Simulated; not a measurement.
# BaTiO3: symmetry broken, then relaxed

The task, for BaTiO3: disturb the structure and relax it again and break the symmetry and see whether a relaxation comes back.

Computed with an electronic-structure code (DFT PBE, scalar-relativistic, plane waves, PAW, unless a step's input says otherwise).

1 further run of the same task is left out (set aside as unsound or not needed).

### Step 1. The starting structure

The structure is trigonal, space group R3m (No. 160). The conventional cell has a = 5.726 Å, b = 5.726 Å, c = 7.069 Å, α = 90.00°, β = 90.00°, γ = 120.00°. Around Ba (site symmetry 3m) lie 12 O at 2.78 to 2.98 Å. Ti (site symmetry 3m) has 6 O at 1.87 to 2.21 Å in its first shell of neighbours. 

Coordinates:

```cif
data_structure
_symmetry_space_group_name_H-M 'P 1'
_symmetry_Int_Tables_number 1
_cell_length_a 4.0598
_cell_length_b 4.0598
_cell_length_c 4.0598
_cell_angle_alpha 89.696
_cell_angle_beta 89.696
_cell_angle_gamma 89.696
_cell_volume 66.91
loop_
_atom_site_label
_atom_site_type_symbol
_atom_site_fract_x
_atom_site_fract_y
_atom_site_fract_z
_atom_site_occupancy
Ba1 Ba 0.00495 0.00495 0.00495 1
Ti1 Ti 0.51919 0.51919 0.51919 1
O1 O 0.48839 0.48839 0.97777 1
O2 O 0.48839 0.97777 0.48839 1
O3 O 0.97777 0.48839 0.48839 1
```

It is the result of an earlier relaxation at this level (volume 13.38 Å³/atom; gap on the mesh: 2.63 eV).

### Step 2. The reference cell

The reference gives a free energy of -10159.6324 eV, pressure 0.01 GPa, largest force 0.002 eV/Å and gap on the mesh 2.63 eV. It was computed beforehand with the settings of the runs below.

### Step 3. The disturbance

Cell sheared at random, sigma 0.1, atoms nudged by 0.01 Å. Displacements in the unstrained cell, with the mean shift removed:

```
atom  ux (Å)  uy (Å)  uz (Å)
 Ba1   0.002  -0.003   0.001
 Ti2  -0.003  -0.009  -0.022
  O3   0.010   0.002  -0.001
  O4  -0.007   0.010   0.018
  O5  -0.003   0.000   0.004
```

Strain (xx, yy, zz, yz, xz, xy; engineering shear): (-0.1258, 0.0023, 0.1235, -0.0158, -0.0759, -0.0258).

### Step 4. The disturbed cell, one point

The input, input.yaml:

```yaml
crystal:
  lattice:
    - [2.3921940431, 1.6012861786, 2.5256294529]
    - [-2.6136133729, 1.6750999439, 2.7428875922]
    - [-0.0467850689, -3.3321797733, 2.6733989507]
  atoms:
    - { symbol: Ba, position: [0.0051272659, 0.004434912, 0.0056328042] }
    - { symbol: Ti, position: [0.5145166198, 0.5156169171, 0.5179250822] }
    - { symbol: O, position: [0.4902066643, 0.4866243528, 0.9771683654] }
    - { symbol: O, position: [0.4908612699, 0.982518026, 0.489028213] }
    - { symbol: O, position: [0.9779881801, 0.4895057921, 0.4889455352] }
basis:
  ecutwfc: 420
kpoints:
  mp_grid: { grid: [6, 6, 6] }
hamiltonian:
  xc: pbe
scf:
  occupations: { method: gaussian, width: 0.05 }
output:
  forces: true
  stress: true
  eigenvalues: true
```

Started as:

```
$ dft run input.yaml --threads 2 --pin off --max-ram 5120MiB --backend cpu --events-out ev --progress --plain --runs-dir out
```

The program printed, shortened:

```text
Warning: RAYON_NUM_THREADS=2 ignored (pool sized by the plan → 2); use --threads N
[...]
Pseudopotentials: kind: paw
Pseudopotential: Ba, paw, valence charge 10, recommended cutoff 420 eV (normal), Ba.paw
Pseudopotential: Ti, paw, valence charge 12, recommended cutoff 420 eV (normal), Ti.paw
Pseudopotential: O, paw, valence charge 6, recommended cutoff 420 eV (normal), O.paw
Functional definition: PBE
[...]
Crystal: 5 atoms, lattice volume = 65.754 Å³
Basis set: ecut = 420 eV, 1277 PW (Γ), exchange–correlation on 54×60×60 points (8 copies of the dense FFT grid, shifted against one another)
Bands: 25, of which v1, the nominal top of the filled ones, is band 20 counted from 1 (19 counted from 0)
Symmetry: 1 space group operations
[...]
SCF converged after 6 iterations
Free energy (F): -10158.093924 eV
[...]
E sigma→0 (E₀):  -10158.093924 eV
Fermi energy:    11.330838 eV
[...]
--- Forces (eV/Å), atoms counted from 1 ---
  atom   1  Ba     0.07916839    -0.07521852     0.34171819
  atom   2  Ti    -1.03796115    -0.62435324     0.78842339
  atom   3  O     -0.21521864     0.35158374    -0.73783645
  atom   4  O     -0.27206215    -0.29400368    -0.60802031
  atom   5  O      1.44608467     0.64201423     0.21571407
[...]
--- Stress (GPa, compression-positive) ---
       37.053217       2.687258       7.178004
        2.687257       4.927994      -0.464711
        7.178003      -0.464713     -16.602619
  P = ⅓ Tr σ = 8.4595 GPa (84.595 kbar)
--- Band table (eV; the first three rows and the last of 112) ---
[... band rows left out ...]
[...]
```

Run time: 9.7 s. Hardware: 2 threads of Arm Neoverse V1, shared host; peak memory 0.42 GiB.

### Step 5. Relaxing from there

Changes to input.yaml since step 4:

```diff
@@ -23 +23,5 @@
   eigenvalues: true
+relax:
+  adjacent_minimum: "off"
+  f_tol: 0.01
+  max_steps: 80
```

Started as:

```
$ dft run input.yaml --threads 2 --pin off --max-ram 5120MiB --backend cpu --events-out ev --progress --plain --runs-dir out
```

The program printed, shortened:

```text
Warning: output.stress: scf.convergence.dr2_threshold = 1e-7 eV (the SCF's general default) is looser than the 5e-10 eV advised for a printed stress (1e-10 eV for each atom of the cell: 5). What an SCF threshold leaves in a stress goes as its square root, and in the free energy as the [...]
Warning: RAYON_NUM_THREADS=2 ignored (pool sized by the plan → 2); use --threads N
[...]
[... 3 set-up lines as earlier in the session ...]
[...]
--- Band table (eV; the first three rows and the last of 112) ---
[... band rows left out ...]
[...]
--- Relaxed structure (6 steps of the walk, 6 accepted, 0 SCFs on fresh bases) ---
  F+E_penalty+E_count = -10158.41598029 eV   max|allowed force component| = 6.316e-3 eV/Å
  atoms:
    - { symbol: Ba, position: [0.02397284529303825, 0.029303911121047268, 0.027878553459318695] }
    - { symbol: Ti, position: [0.5078838883349991, 0.530748610030417, 0.5333554250006898] }
    - { symbol: O, position: [0.471479133832814, 0.4777449342471995, 0.9602489167000973] }
    - { symbol: O, position: [0.47817232728627235, 0.9707632980972531, 0.48816343331543677] }
    - { symbol: O, position: [0.9971918052528761, 0.47013924650408234, 0.4690536715244572] }
```

Wall time 64 s (2 threads of Arm Neoverse V1, shared host); peak memory 0.46 GiB.

Relaxation path:

| step | E - E(step 1) (eV/cell) | largest force component (eV/Å) |
| --- | --- | --- |
| 1 | 0.0000 | 1.4461 |
| 2 | -0.1107 | 1.2510 |
| 3 | -0.2954 | 0.9467 |
| 4 | -0.3216 | 0.0950 |
| 5 | -0.3221 | 0.0063 |
| 6 | -0.3221 | 0.0063 |

Step 1 is the start.

### Step 6. Changed: dr2_threshold 1.0e-09

The input, input.yaml:

```yaml
crystal:
  lattice:
    - [2.3921940431, 1.6012861786, 2.5256294529]
    - [-2.6136133729, 1.6750999439, 2.7428875922]
    - [-0.0467850689, -3.3321797733, 2.6733989507]
  atoms:
    - { symbol: Ba, position: [0.0239728453, 0.0293039111, 0.0278785535] }
    - { symbol: Ti, position: [0.5078838883, 0.53074861, 0.533355425] }
    - { symbol: O, position: [0.4714791338, 0.4777449342, 0.9602489167] }
    - { symbol: O, position: [0.4781723273, 0.9707632981, 0.4881634333] }
    - { symbol: O, position: [0.9971918053, 0.4701392465, 0.4690536715] }
basis:
  ecutwfc: 420
kpoints:
  mp_grid: { grid: [6, 6, 6] }
hamiltonian:
  xc: pbe
scf:
  occupations: { method: gaussian, width: 0.05 }
  convergence: { dr2_threshold: 1.0e-09 }
output:
  forces: true
  eigenvalues: true
  stress: true
```

Started as:

```
$ dft run input.yaml --threads 2 --pin off --max-ram 5120MiB --backend cpu --events-out ev --progress --plain --runs-dir out
```

The program printed, shortened:

```text
Warning: output.stress: scf.convergence.dr2_threshold = 1e-9 eV is looser than the 5e-10 eV advised for a printed stress (1e-10 eV for each atom of the cell: 5). What an SCF threshold leaves in a stress goes as its square root, and in the free energy as the threshold itself, and one [...]
Warning: RAYON_NUM_THREADS=2 ignored (pool sized by the plan → 2); use --threads N
[...]
[... 3 set-up lines as earlier in the session ...]
[...]
E sigma→0 (E₀):  -10158.415980 eV
Fermi energy:    11.610152 eV
[...]
--- Forces (eV/Å), atoms counted from 1 ---
  atom   1  Ba    -0.00378817     0.00152253    -0.00103194
  atom   2  Ti     0.00169453     0.00203858    -0.00187251
  atom   3  O      0.00149915     0.00114702     0.00114472
  atom   4  O      0.00631750    -0.00033732    -0.00047891
  atom   5  O     -0.00571968    -0.00437780     0.00224191
[...]
--- Stress (GPa, compression-positive) ---
       35.056228      -0.646853       1.881354
       -0.646853       8.753816      -4.420799
        1.881354      -4.420799      -7.060092
  P = ⅓ Tr σ = 12.2500 GPa (122.500 kbar)
--- Band table (eV; the first three rows and the last of 112) ---
[... band rows left out ...]
[...]
```

It took 11 s on 2 threads of Arm Neoverse V1, shared host; peak memory 0.42 GiB.

```
    run     ending  energy change  pressure (GPa)  gap (eV)  force (eV/Å)  cycles  time
 step 5  converged              0            12.2      2.33          0.01       -  64 s
variant  converged   0.0 meV/atom            12.2      2.33          0.01       8  11 s
```

The changed convergence setting doesn't alter the result here (within 0.5 meV/atom).

### Step 7. The reference: the undisturbed cell on the scan's mesh

The input, input.yaml:

```yaml
crystal:
  lattice:
    - [2.8630706609, -4.9589838503, 0.0]
    - [5.7261413217, 0.0, 0.0]
    - [2.8630706609, -1.6529946168, 4.7126007027]
  atoms:
    - { symbol: Ba, position: [0.9975227417, 0.9975227417, 0.0074317748] }
    - { symbol: Ba, position: [0.4975227417, 0.4975227417, 0.5074317748] }
    - { symbol: Ti, position: [0.7404062419, 0.7404062419, 0.7787812742] }
    - { symbol: Ti, position: [0.2404062419, 0.2404062419, 0.2787812742] }
    - { symbol: O, position: [0.0004912857, 0.5111148653, 0.9772789837] }
    - { symbol: O, position: [0.5004912857, 0.0111148653, 0.4772789837] }
    - { symbol: O, position: [0.5111148653, 0.5111148653, 0.9772789837] }
    - { symbol: O, position: [0.0111148653, 0.0111148653, 0.4772789837] }
    - { symbol: O, position: [0.5111148653, 0.0004912857, 0.9772789837] }
    - { symbol: O, position: [0.0111148653, 0.5004912857, 0.4772789837] }
basis:
  ecutwfc: 420
kpoints:
  mp_grid: { grid: [6, 6, 6] }
hamiltonian:
  xc: pbe
scf:
  occupations: { method: gaussian, width: 0.05 }
output:
  forces: true
  stress: true
  eigenvalues: true
```

Started as:

```
$ dft run input.yaml --threads 2 --pin off --max-ram 5120MiB --backend cpu --events-out ev --progress --plain --runs-dir out
```

The program printed:

```text
Warning: RAYON_NUM_THREADS=2 ignored (pool sized by the plan → 2); use --threads N
Engine: dft, aarch64-unknown-linux-gnu
[... 5 set-up lines as earlier in the session ...]
  parameter kappa = 0.804
  parameter beta = 0.06672455060314922
  exchange = pbe_x(kappa = kappa, mu = beta*pi^2/3)
  correlation = pbe_c(beta = beta)
Crystal: 10 atoms, lattice volume = 133.818 Å³
Basis set: ecut = 420 eV, 2661 PW (Γ), exchange–correlation on 80×80×80 points (8 copies of the dense FFT grid, shifted against one another)
Bands: 50, of which v1, the nominal top of the filled ones, is band 40 counted from 1 (39 counted from 0)
Symmetry: 12 space group operations
Space group: R3m (ITA 160), of the structure as read, at distance tolerance 5.1e-5 Å
k-points: 32 of 216 (time reversal used)
Non-local potential: Ba, projectors of the file, l = 0: 3, l = 1: 2, l = 2: 2, l = 3: 2
Non-local potential: Ti, projectors of the file, l = 0: 3, l = 1: 2, l = 2: 3, l = 3: 1
Non-local potential: O, projectors of the file, l = 0: 2, l = 1: 2, l = 2: 1
PAW form: soft (Blöchl's): semilocal exchange-correlation on the pseudo side does not see the compensation charge
PAW one-centre angular grid: Ba, 194 points (default); XC on 64 Gauss nodes
PAW one-centre angular grid: Ti, 590 points (default); XC on 64 Gauss nodes
PAW one-centre angular grid: O, 110 points (default); XC on 64 Gauss nodes
Initial density: superposition of atomic densities (neutral atoms: chi_scale 0, normalization atom), corrected by the library's trained network
Initial wavefunctions: pseudopotential atomic-orbital guess
Functional: x = pbe(κ = 0.804, μ = 0.2195149727645171), c = pbe(β = 0.06672455060314922)
SCF iter   1: F=—  HF=-20319.264178 eV  |F-HF|=—  |Δ(HF+E_count)|=         —  Δρ=1.41e-3  dr2=1.78e-3  ethr=1.77e-3  ⟨swp⟩=7.1  Hψ=6978  notcnv=0
preconditioner: auto → Resta (q_TF=auto, 2.504 Å⁻¹)  ε∞=5.6  [insulator: Δε(μ)=2.615 eV  Ē_g=11.993 eV  σ=0.050 eV  W_gap=1.00  n_scr=26 (ndim 8)  ℏωp=25.7 eV  f_vac=0.000  D(μ)=0.00/eV (n_scr^D=0)  ε∞_Penn≈5.6]
SCF iter   2: F=—  HF=-20319.264230 eV  |F-HF|=—  |Δ(HF+E_count)|=   5.24e-5  Δρ=6.89e-4  dr2=3.12e-4  ethr=2.23e-6  ⟨swp⟩=2.0  Hψ=3127  notcnv=0  defer=3
SCF iter   3: F=—  HF=-20319.264698 eV  |F-HF|=—  |Δ(HF+E_count)|=   4.68e-4  Δρ=1.58e-4  dr2=3.24e-5  ethr=3.90e-7  ⟨swp⟩=2.6  Hψ=2541  notcnv=0  defer=1
automatic band count: iteration 3 solves 49 bands in place of 50: the levels show a gap, and the empty bands left out lie too high to hold charge; the band table lists the bands solved (type scf.n_extra_bands for more)
SCF iter   4: F=—  HF=-20319.264693 eV  |F-HF|=—  |Δ(HF+E_count)|=   5.30e-6  Δρ=4.96e-5  dr2=5.09e-6  ethr=4.05e-8  ⟨swp⟩=2.1  Hψ=2352  notcnv=0  defer=1
SCF iter   5: F=—  HF=-20319.264693 eV  |F-HF|=—  |Δ(HF+E_count)|=   1.49e-7  Δρ=1.64e-5  dr2=5.10e-7  ethr=6.36e-9  ⟨swp⟩=2.3  Hψ=2522  notcnv=0  defer=1
SCF iter   6: F=-20319.264693 eV  HF=-20319.264693 eV  |F-HF|=3.17e-9  |Δ(HF+E_count)|=   4.29e-8  Δρ=2.37e-6  dr2=1.04e-8  ethr=1.25e-10  ⟨swp⟩=9.1  Hψ=7320  notcnv=0
SCF 1 converged in 6 iterations: F = -20319.264693 eV  dr2 = 1.04e-8
SCF converged after 6 iterations
Free energy (F): -20319.264693 eV
Harris-Foulkes:  -20319.264693 eV  (|F-HF|=3.17e-9)
Internal energy: -20319.264693 eV  (E = F + TS)
E sigma→0 (E₀):  -20319.264693 eV
Fermi energy:    10.950626 eV
--- Per-component energies (eV) ---
  E_band       = -325.351149
  E_kinetic    = 1937.360901
  E_local      = -4364.859709  (includes V_loc(G=0)·N_el)
  E_nonlocal   = 407.834037
  E_hartree    = 1701.802679
  E_xc         = -981.693816
  E_vxc        = -1090.500737  (∫ρ·V_xc dr)
  E_paw        = -13489.501879  (= ΣΔE_a)
  E_vpaw       = -618.802062  (= ΣTr[D̂ρ^β])
  E_aug_tail   = 0.014755  (compensation charges beyond the density's cutoff)
  E_ewald      = -5530.221661
  E_smearing   = -0.000000  (= −TS)
  E_closure    = -0.000000  (closes the sum)
  Σ components = -20319.264693   (vs F -20319.264693, Δ=0.00e0)
--- Forces (eV/Å), atoms counted from 1 ---
  atom   1  Ba     0.00000000    -0.00000000     0.00024434
  atom   2  Ba     0.00000000    -0.00000000     0.00024434
  atom   3  Ti     0.00000000    -0.00000000     0.00200204
  atom   4  Ti     0.00000000    -0.00000000     0.00200204
  atom   5  O     -0.00000000     0.00114669    -0.00075497
  atom   6  O     -0.00000000     0.00114669    -0.00075497
  atom   7  O      0.00099306    -0.00057334    -0.00075497
  atom   8  O      0.00099306    -0.00057334    -0.00075497
  atom   9  O     -0.00099306    -0.00057334    -0.00075497
  atom  10  O     -0.00099306    -0.00057334    -0.00075497
  max |Σ_I F_I| component: 3.70e-5 eV/Å
--- Stress (GPa, compression-positive) ---
        0.013714       0.000000       0.000000
        0.000000       0.013714      -0.000000
        0.000000      -0.000000       0.015091
  P = ⅓ Tr σ = 0.0142 GPa (0.142 kbar)
--- Band table (eV; the first three rows and the last of 32) ---
  k-point 0: bands = ["-46.5649", "-46.5628", "-22.8708", "-22.8708", "-22.8679", "-22.8328", "-22.8328", "-22.8302", "-15.0940", "-14.8794", "-7.0216", "-6.3596", "-6.3596", "-6.2170", "-6.1924", "-6.1924", "-0.8875", "-0.8875", "-0.8713", "-0.2667", "-0.2664", "-0.2664", "5.4898", "6.2166", "6.2166", "7.3133", "7.3133", "7.3763", "7.4846", "7.4848", "7.4848", "8.2808", "8.2808", "8.6339", "8.9842", "9.1336", "9.1336", "9.6052", "9.6052", "9.6373", "12.2646", "12.2646", "12.4535", "13.8467", "14.0637", "14.0637", "14.1896", "14.1896", "14.8094"]
  k-point 1: bands = ["-46.5647", "-46.5630", "-22.8683", "-22.8683", "-22.8655", "-22.8354", "-22.8354", "-22.8330", "-15.0759", "-14.8910", "-7.0141", "-6.3560", "-6.3560", "-6.3276", "-6.2118", "-6.2118", "-0.8093", "-0.8093", "-0.6779", "-0.2649", "-0.2649", "-0.1677", "5.6404", "6.2985", "6.2985", "7.1570", "7.2541", "7.3037", "7.3037", "7.4150", "7.4150", "8.0411", "8.0411", "8.6494", "8.6952", "9.0611", "9.0611", "9.4370", "9.4370", "9.5630", "12.4153", "12.4153", "12.5325", "13.7665", "13.9514", "13.9514", "14.4341", "14.4341", "15.1664"]
  k-point 2: bands = ["-46.5644", "-46.5633", "-22.8614", "-22.8614", "-22.8590", "-22.8424", "-22.8424", "-22.8403", "-15.0296", "-14.9240", "-6.9621", "-6.5761", "-6.3409", "-6.3409", "-6.2583", "-6.2583", "-0.6175", "-0.6175", "-0.2952", "-0.2952", "-0.2565", "0.0231", "5.9918", "6.5229", "6.5229", "6.7137", "6.8532", "7.1772", "7.1772", "7.3040", "7.3040", "7.6458", "7.6458", "7.9110", "8.8662", "8.9194", "8.9194", "9.1123", "9.1123", "9.3663", "12.7722", "12.7722", "12.8043", "13.5367", "13.6423", "13.6423", "15.0294", "15.0294", "16.0357"]
  k-point 31: bands = ["-46.5638", "-46.5638", "-22.8705", "-22.8705", "-22.8512", "-22.8512", "-22.8322", "-22.8322", "-14.9681", "-14.9681", "-6.9212", "-6.9212", "-6.3178", "-6.3178", "-6.2526", "-6.2526", "-0.3110", "-0.3110", "-0.1814", "-0.1814", "-0.0163", "-0.0163", "5.9393", "5.9393", "6.3794", "6.3794", "6.9015", "6.9015", "7.1062", "7.1062", "7.4381", "7.4381", "8.0315", "8.0315", "8.5324", "8.5324", "8.7838", "8.7838", "9.1752", "9.1752", "12.8317", "12.8317", "13.3672", "13.3672", "13.5574", "13.5574", "14.8032", "14.8032", "16.3039"]
```

Run time: 10 s. Hardware: 2 threads of Arm Neoverse V1, shared host; peak memory 0.47 GiB.

The cell is repeated 2 times, 10 atoms in all. Reference values: F = -20319.2647 eV; pressure 0.01 GPa; largest force 0.002 eV/Å; gap on the mesh 2.63 eV.

### Step 8. Changing settings: mixing.algorithm broyden, mixing.beta 0.2, mixing.ndim 4, eigensolver.kind davidson

Changes to input.yaml since step 7:

```diff
@@ -24,5 +24,7 @@
   occupations: { method: gaussian, width: 0.05 }
+  mixing: { algorithm: broyden, beta: 0.2, ndim: 4 }
+  eigensolver: { kind: davidson }
 output:
   forces: true
+  eigenvalues: true
   stress: true
-  eigenvalues: true
```

Started as:

```
$ dft run input.yaml --threads 2 --pin off --max-ram 5120MiB --backend cpu --events-out ev --progress --plain --runs-dir out
```

The program printed, shortened:

```text
Warning: RAYON_NUM_THREADS=2 ignored (pool sized by the plan → 2); use --threads N
[...]
[... 5 set-up lines as earlier in the session ...]
[...]
Crystal: 10 atoms, lattice volume = 133.818 Å³
[...]
  atom   5  O     -0.00000000     0.00113171    -0.00072848
  atom   6  O     -0.00000000     0.00113171    -0.00072848
  atom   7  O      0.00098009    -0.00056585    -0.00072848
  atom   8  O      0.00098009    -0.00056585    -0.00072848
[...]
--- Stress (GPa, compression-positive) ---
        0.013806       0.000000       0.000000
        0.000000       0.013806      -0.000000
        0.000000      -0.000000       0.015202
  P = ⅓ Tr σ = 0.0143 GPa (0.143 kbar)
--- Band table (eV; the first three rows and the last of 32) ---
[...]
```

Run time: 23 s. Hardware: 2 threads of Arm Neoverse V1, shared host; peak memory 0.46 GiB.

```
    run     ending  energy change  pressure (GPa)  gap (eV)  force (eV/Å)  cycles  time
 step 7  converged              0             0.0      2.63          0.00       6  10 s
variant  converged   0.0 meV/atom             0.0      2.63          0.00       8  23 s
```

With the changed mixing and solver the energy agrees within 0.5 meV/atom. Cost: 8 SCF cycles against 6, 23 s against 10 s.

### Step 9. Breaking the symmetry

All atoms moved at random, sigma 0.15 Å a component, cell strained at random, sigma 0.03. Displacements in the unstrained cell, with the mean shift removed:

```
atom  ux (Å)  uy (Å)  uz (Å)
 Ba1   0.158  -0.267   0.067
 Ba2  -0.120   0.396  -0.005
 Ti3  -0.165  -0.153   0.029
 Ti4   0.077  -0.142  -0.086
  O5   0.053  -0.033  -0.048
  O6   0.094   0.034  -0.118
  O7  -0.011  -0.056   0.088
  O8  -0.015  -0.090   0.095
  O9  -0.130   0.135  -0.121
 O10   0.058   0.176   0.098
```

Strain (xx, yy, zz, yz, xz, xy; engineering shear): (0.0393, 0.0294, -0.0198, -0.0390, 0.0196, -0.0678).

[end of part 1 of 4]
